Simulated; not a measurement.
# BN: energy over two strains, part 4 of 4

How does the energy of BN (Fmm2, No. 42; 2 atoms in the cell) change over two coordinates at once? A grid of runs gives the map.

DFT PBE+D3(BJ), scalar-relativistic, plane waves, PAW. The steps go on from the part before.

### Step 11. Point (−11.0 %, −10 %)

The input, input.yaml:

```yaml
crystal:
  lattice:
    - [0.0, 3.8719515015, 1.9515504164]
    - [1.1783609818, 0.0, 1.9515504164]
    - [1.1783609818, 3.8719515015, 0.0]
  atoms:
    - { symbol: B, position: [0.0001022582, 0.0001022582, 0.9998977418] }
    - { symbol: "N", position: [0.6665977318, 0.6665977318, 0.3334022682] }
basis:
  ecutwfc: 520.0
kpoints:
  mp_grid: { grid: [12, 12, 12] }
hamiltonian:
  xc: pbe
  pseudopotentials: { kind: paw, paw: { folder: soft_1 } }
  dispersion: d3bj
scf:
  occupations: { method: gaussian, width: 0.05 }
output:
  forces: true
  stress: true
  eigenvalues: true
relax:
  adjacent_minimum: "off"
  f_tol: 0.01
  max_steps: 30
```

Started as:

```
$ dft run input.yaml --threads 1 --pin off --max-ram 2048MiB --backend cpu --events-out ev --progress --plain --runs-dir out
```

The log of the run, cut to the lines that bear on the results:

```text
Warning: output.stress: scf.convergence.dr2_threshold = 1e-7 eV (the SCF's general default) is looser than the 2e-10 eV advised for a printed stress (1e-10 eV for each atom of the cell: 2). What an SCF threshold leaves in a stress goes as its square root, and in the free energy as the [...]
Warning: RAYON_NUM_THREADS=1 ignored (pool sized by the plan → 1); use --threads N
[...]
Pseudopotentials: kind: paw
Pseudopotential: B, paw, valence charge 3, recommended cutoff 420 eV (normal), <dir>
Pseudopotential: N, paw, valence charge 5, recommended cutoff 420 eV (normal), <dir>
Functional definition: PBE
[...]
       96.896376       0.000000      -0.000000
        0.000000      -2.347306      -0.000000
       -0.000000      -0.000000     126.555240
  P = ⅓ Tr σ = 73.7014 GPa (737.014 kbar)
--- Band table (eV; the first three rows and the last of 280) ---
  k-point 0: bands = ["-14.5802", "-1.5801", "3.2964", "4.1506", "8.9221", "18.3450", "18.6286", "20.1067"]
[...]
--- Relaxed structure (5 steps of the walk, 5 accepted, 0 SCFs on fresh bases) ---
  F+E_penalty+E_count = -541.64120280 eV   max|allowed force component| = 2.816e-3 eV/Å
  atoms:
    - { symbol: B, position: [0.0027933947136446645, 0.0027933947136445534, 0.9972066052863554] }
    - { symbol: N, position: [0.6639065952863554, 0.6639065952863554, 0.3360934047136446] }
```

Wall time 13 s (1 thread of AMD EPYC 9R45 (Zen 5), shared host); peak memory 0.44 GiB.

The steps of the relaxation:

```csv
step,energy from step 1 (eV/cell),largest force component (eV/Å)
1,0.0000,1.6897
2,-0.0124,0.9027
3,-0.0175,0.0390
4,-0.0175,0.0391
5,-0.0175,0.0028
```

Step 1 is the start.

On the map this point reads 526 meV/atom.

### Step 12. Point (−3.7 %, 0 %)

input.yaml, as its differences from that of step 11:

```diff
@@ -2,5 +2,5 @@
   lattice:
-    - [0.0, 3.8719515015, 1.9515504164]
-    - [1.1783609818, 0.0, 1.9515504164]
-    - [1.1783609818, 3.8719515015, 0.0]
+    - [0.0, 3.46038976, 2.1683893515]
+    - [1.2075692913, 0.0, 2.1683893515]
+    - [1.2075692913, 3.46038976, 0.0]
   atoms:
@@ -22,2 +22,6 @@
   eigenvalues: true
+  write_density: true
+  write_potential: true
+  elf: true
+  volumetric_format: npy
 relax:
```

Started as:

```
$ dft run input.yaml --threads 1 --pin off --max-ram 2048MiB --backend cpu --events-out ev --progress --plain --runs-dir out
```

The log of the run, cut to the lines that bear on the results:

```text
Warning: output.stress: scf.convergence.dr2_threshold = 1e-7 eV (the SCF's general default) is looser than the 2e-10 eV advised for a printed stress (1e-10 eV for each atom of the cell: 2). What an SCF threshold leaves in a stress goes as its square root, and in the free energy as the [...]
Warning: RAYON_NUM_THREADS=1 ignored (pool sized by the plan → 1); use --threads N
[...]
[... 4 set-up lines as earlier in the session ...]
[...]
       34.054173       0.000000      -0.000000
        0.000000      -0.908790      -0.000000
       -0.000000      -0.000000       8.307735
  P = ⅓ Tr σ = 13.8177 GPa (138.177 kbar)
--- Band table (eV; the first three rows and the last of 280) ---
  k-point 0: bands = ["-13.4524", "0.0043", "3.1168", "3.6539", "9.6146", "16.3746", "16.9963", "18.3299"]
[...]
--- Relaxed structure (4 steps of the walk, 4 accepted, 0 SCFs on fresh bases) ---
  F+E_penalty+E_count = -542.61987549 eV   max|allowed force component| = 7.554e-3 eV/Å
  atoms:
    - { symbol: B, position: [-0.0014008452399109218, -0.0014008452399111439, 1.001400845239911] }
    - { symbol: N, position: [0.6681008352399113, 0.668100835239911, 0.33189916476008885] }
```

Run time: 12 s. Hardware: 1 thread of AMD EPYC 9R45 (Zen 5), shared host; peak memory 0.45 GiB.

Step by step:

| step | E - E(step 1) (eV/cell) | largest force component (eV/Å) |
| --- | --- | --- |
| 1 | 0.0000 | 0.5924 |
| 2 | -0.0024 | 0.3702 |
| 3 | -0.0038 | 0.0079 |
| 4 | -0.0038 | 0.0076 |

Step 1 is the start.

Axes a, b and c in the maps are those of this run's conventional cell (a, b, c = 2.415, 6.921, 4.337 Å).

Density in a lattice plane of the grid's cell (edges 2.42 and 4.34 Å, at 0.000 of the third edge), which holds B and N.

Ten even steps from ' ' (0.16 e/Å³) to '@' (3.73 e/Å³):
```
............      ..........
::::....              ....::
==--::..              ..::--
**++==::..          ..::==++
@@%%**--::..      ..::--**%%
@@@@%%++--..      ..--++%%@@
@@@@@@**==::......::==**@@@@
@@@@%%**==--::..::--==**%%@@
++++++==--::......::--==++++
::::::::::....  ....::::::::
    ......................  
        ....::::::....      
        ..::--==--::..      
      ..::==++**++==::..    
    ..::--**%%@@%%**--::..  
    ..--++%%@@@@@@%%++--..  
....::==**@@@@@@@@@@**==::..
..::--==**%%@@@@@@%%**==--::
....::--==++++++++++==--::..
  ....::::::::::::::::::....
```
Columns run along the first of these edges and rows up along the second, over one cell in 14 and 20 even steps from the bottom left corner. Atoms in the plane (fractional): B at (0.00, 1.00), B at (0.50, 0.50), N at (0.00, 0.67), N at (0.50, 0.17).

ELF in the same plane.

Values, 12 rows by 6 columns:
```
0.46 0.38 0.27 0.19 0.27 0.37
0.92 0.79 0.25 0.04 0.24 0.78
0.56 0.71 0.51 0.12 0.51 0.71
0.02 0.66 0.79 0.29 0.78 0.66
0.46 0.87 0.86 0.14 0.88 0.87
0.67 0.79 0.42 0.01 0.42 0.79
0.19 0.27 0.37 0.46 0.38 0.27
0.04 0.24 0.78 0.92 0.79 0.25
0.12 0.51 0.71 0.56 0.71 0.51
0.29 0.78 0.66 0.02 0.66 0.79
0.14 0.88 0.87 0.46 0.87 0.86
0.01 0.42 0.79 0.67 0.79 0.42
```
Columns run along the first of these edges and rows up along the second, over one cell in 6 and 12 even steps from the bottom left corner. Atoms in the plane (fractional): B at (0.00, 1.00), B at (0.50, 0.50), N at (0.00, 0.67), N at (0.50, 0.17).

Both are smooth fields of the valence electrons: close to the nuclei they are not physical.

Outside the cores ELF peaks at 0.93 on the N–B line, 0.7 Å from N.

Energy on the map's scale: 36 meV/atom.

### Step 13. The run at (3.7 %, 0 %)

input.yaml, as its differences from that of step 12:

```diff
@@ -2,5 +2,5 @@
   lattice:
-    - [0.0, 3.46038976, 2.1683893515]
-    - [1.2075692913, 0.0, 2.1683893515]
-    - [1.2075692913, 3.46038976, 0.0]
+    - [0.0, 3.2153886908, 2.1683893515]
+    - [1.2995817339, 0.0, 2.1683893515]
+    - [1.2995817339, 3.2153886908, 0.0]
   atoms:
@@ -22,6 +22,2 @@
   eigenvalues: true
-  write_density: true
-  write_potential: true
-  elf: true
-  volumetric_format: npy
 relax:
```

Started as:

```
$ dft run input.yaml --threads 1 --pin off --max-ram 2048MiB --backend cpu --events-out ev --progress --plain --runs-dir out
```

The log of the run, cut to the lines that bear on the results:

```text
Warning: output.stress: scf.convergence.dr2_threshold = 1e-7 eV (the SCF's general default) is looser than the 2e-10 eV advised for a printed stress (1e-10 eV for each atom of the cell: 2). What an SCF threshold leaves in a stress goes as its square root, and in the free energy as the [...]
Warning: RAYON_NUM_THREADS=1 ignored (pool sized by the plan → 1); use --threads N
[...]
[... 4 set-up lines as earlier in the session ...]
[...]
      -29.988906       0.000000       0.000000
        0.000000       1.211056       0.000000
        0.000000       0.000000      -6.962741
  P = ⅓ Tr σ = -11.9135 GPa (-119.135 kbar)
--- Band table (eV; the first three rows and the last of 280) ---
  k-point 0: bands = ["-12.7640", "1.1501", "3.2474", "3.5430", "10.1516", "15.8059", "16.0669", "17.2604"]
[...]
--- Relaxed structure (4 steps of the walk, 4 accepted, 0 SCFs on fresh bases) ---
  F+E_penalty+E_count = -542.62815129 eV   max|allowed force component| = 3.695e-3 eV/Å
  atoms:
    - { symbol: B, position: [0.001140639528100677, 0.001140639528100677, 0.9988593604718993] }
    - { symbol: N, position: [0.6655593504718994, 0.6655593504718992, 0.3344406495281007] }
```

Run time: 10 s. Hardware: 1 thread of AMD EPYC 9R45 (Zen 5), shared host; peak memory 0.44 GiB.

Step by step:

```csv
step,energy from step 1 (eV/cell),largest force component (eV/Å)
1,0.0000,0.3415
2,-0.0010,0.2108
3,-0.0015,0.0035
4,-0.0015,0.0037
```

Step 1 is the start.

That is 32 meV/atom from the zero.

### Step 14. Grid point (3.7 %, 10 %)

input.yaml, as its differences from that of step 13:

```diff
@@ -2,5 +2,5 @@
   lattice:
-    - [0.0, 3.2153886908, 2.1683893515]
-    - [1.2995817339, 0.0, 2.1683893515]
-    - [1.2995817339, 3.2153886908, 0.0]
+    - [0.0, 3.0484942296, 2.3852282867]
+    - [1.2369029583, 0.0, 2.3852282867]
+    - [1.2369029583, 3.0484942296, 0.0]
   atoms:
```

Started as:

```
$ dft run input.yaml --threads 1 --pin off --max-ram 2048MiB --backend cpu --events-out ev --progress --plain --runs-dir out
```

The log of the run, cut to the lines that bear on the results:

```text
[...]
relax step   4: F+E_penalty+E_count = -542.25620276 eV  Δ(F+E_penalty+E_count) = -2.725e-8 eV  max|allowed force component| = 2.362e-3 eV/Å  Δτ_max = 0.0000 Å  (2 SCF iters, accepted)
SCF converged after 2 iterations
Free energy (F): -542.256203 eV
[...]
E sigma→0 (E₀):  -542.256203 eV
Fermi energy:    6.522491 eV
[...]
--- Forces (eV/Å), atoms counted from 1 ---
[...]
  k-point 0: bands = ["-12.3045", "2.0697", "3.1302", "3.9479", "10.1679", "14.1750", "16.7685", "16.8866"]
[...]
--- Relaxed structure (4 steps of the walk, 4 accepted, 0 SCFs on fresh bases) ---
  F+E_penalty+E_count = -542.25620276 eV   max|allowed force component| = 2.362e-3 eV/Å
  atoms:
    - { symbol: B, position: [-0.00023501266428476366, -0.00023501266428476366, 1.0002350126642847] }
    - { symbol: N, position: [0.666935002664285, 0.666935002664285, 0.33306499733571504] }
```

Wall time 9.4 s (1 thread of AMD EPYC 9R45 (Zen 5), shared host); peak memory 0.44 GiB.

Energy on the map's scale: 218 meV/atom.

### Step 15. All points together

49 points were computed. Energies in meV/atom, from the relaxed crystal:

| strain +e along z and -e/2 along x and y (%) ↓, strain +e along x and -e along y (%) → | −11.0 | −7.3 | −3.7 | 0.0 | 3.7 | 7.3 | 11.0 |
| --- | --- | --- | --- | --- | --- | --- | --- |
| 15 | 1348 | 952 | 677 | 518 | 453 | 471 | 559 |
| 10 | 883 | 555 | 348 | 241 | 218 | 267 | 377 |
| 5 | 552 | 285 | 129 | 63 | 72 | 144 | 268 |
| 0 | 375 | 155 | 36 | 0 | 32 | 121 | 255 |
| −5 | 364 | 176 | 82 | 66 | 114 | 213 | 353 |
| −10 | 526 | 359 | 279 | 273 | 328 | 430 | 567 |
| −15 | 868 | 711 | 638 | 633 | 682 | 774 | 898 |

The pressure (GPa) at each point:

| strain +e along z and -e/2 along x and y (%) ↓, strain +e along x and -e along y (%) → | −11.0 | −7.3 | −3.7 | 0.0 | 3.7 | 7.3 | 11.0 |
| --- | --- | --- | --- | --- | --- | --- | --- |
| 15 | 30 | 18 | 2 | −12 | −23 | −33 | −41 |
| 10 | 34 | 18 | 2 | −12 | −23 | −33 | −42 |
| 5 | 40 | 22 | 6 | −7 | −19 | −29 | −37 |
| 0 | 49 | 30 | 14 | 0 | −12 | −22 | −30 |
| −5 | 61 | 41 | 24 | 10 | −2 | −13 | −21 |
| −10 | 74 | 55 | 37 | 22 | 9 | −2 | −10 |
| −15 | 90 | 69 | 51 | 37 | 23 | 12 | 2 |

On the same grid, band gap on the k-mesh (eV):

```csv
"strain +e along z and -e/2 along x and y (%) ↓, strain +e along x and -e along y (%) →",−11.0,−7.3,−3.7,0.0,3.7,7.3,11.0
15,0.00,0.66,1.81,2.04,2.06,2.05,1.72
10,0.55,1.75,2.42,2.45,2.44,2.24,1.79
5,1.97,2.92,2.99,3.00,2.92,2.58,2.15
0,3.47,3.60,3.65,3.66,3.41,3.02,2.59
−5,4.24,4.33,4.37,4.21,3.87,3.52,3.07
−10,4.21,4.44,4.49,4.11,3.79,3.46,3.17
−15,3.75,3.94,3.98,3.67,3.34,3.04,2.39
```

### Step 16. Results

What follows sums up all 4 parts. Changes of volume or cell count from the first structure of part 1.

| quantity | value |
| --- | --- |
| relaxed cell (conventional) | a = 2.507 Å, b = 6.676 Å, c = 4.337 Å, α = 90.00°, β = 90.00°, γ = 90.00° |
| space group (0.01 Å) | Fmm2 (No. 42) |
| volume | 9.07 Å³/atom |
| lowest point | (0.0 %, 0 %), 0 meV/atom |
| highest computed point | (−11.0 %, 15 %), 1348 meV/atom above the lowest |
| pressure (GPa) | −42 at (11.0 %, 10 %) to 90 at (−11.0 %, −15 %); 0 at the lowest point |
| band gap on the k-mesh (eV) | 0.00 at (−11.0 %, 15 %) to 4.49 at (−3.7 %, −10 %); 3.66 at the lowest point |
| time for all points | 10 min on 1 thread, shared host |
| step 5, run with dispersion d3bjatm, occupations.method tetrahedron, chi_scale 0.3, ecutwfc left out, width left out (against step 4) | +9.9 meV/atom |

The cell shrank by 4.3 % in volume on relaxing. The shape changed too: the edges of the input's cell moved by -3.2, +0.1, -4.0 %. The lowest computed point is at (0.0 %, 0 %), which is the relaxed crystal itself. The highest computed point, (−11.0 %, 15 %), lies 1348 meV/atom above the lowest. The gap closes in part of the range. The D3 coefficients switch with the coordination numbers inside this range, which puts artificial structure into the map. Spin polarisation is off in the runs that give these values; a magnetic solution could lie lower.

The gaps are Kohn-Sham values of a semilocal functional, not quasiparticle or optical gaps. Such gaps usually fall short of the measured ones.
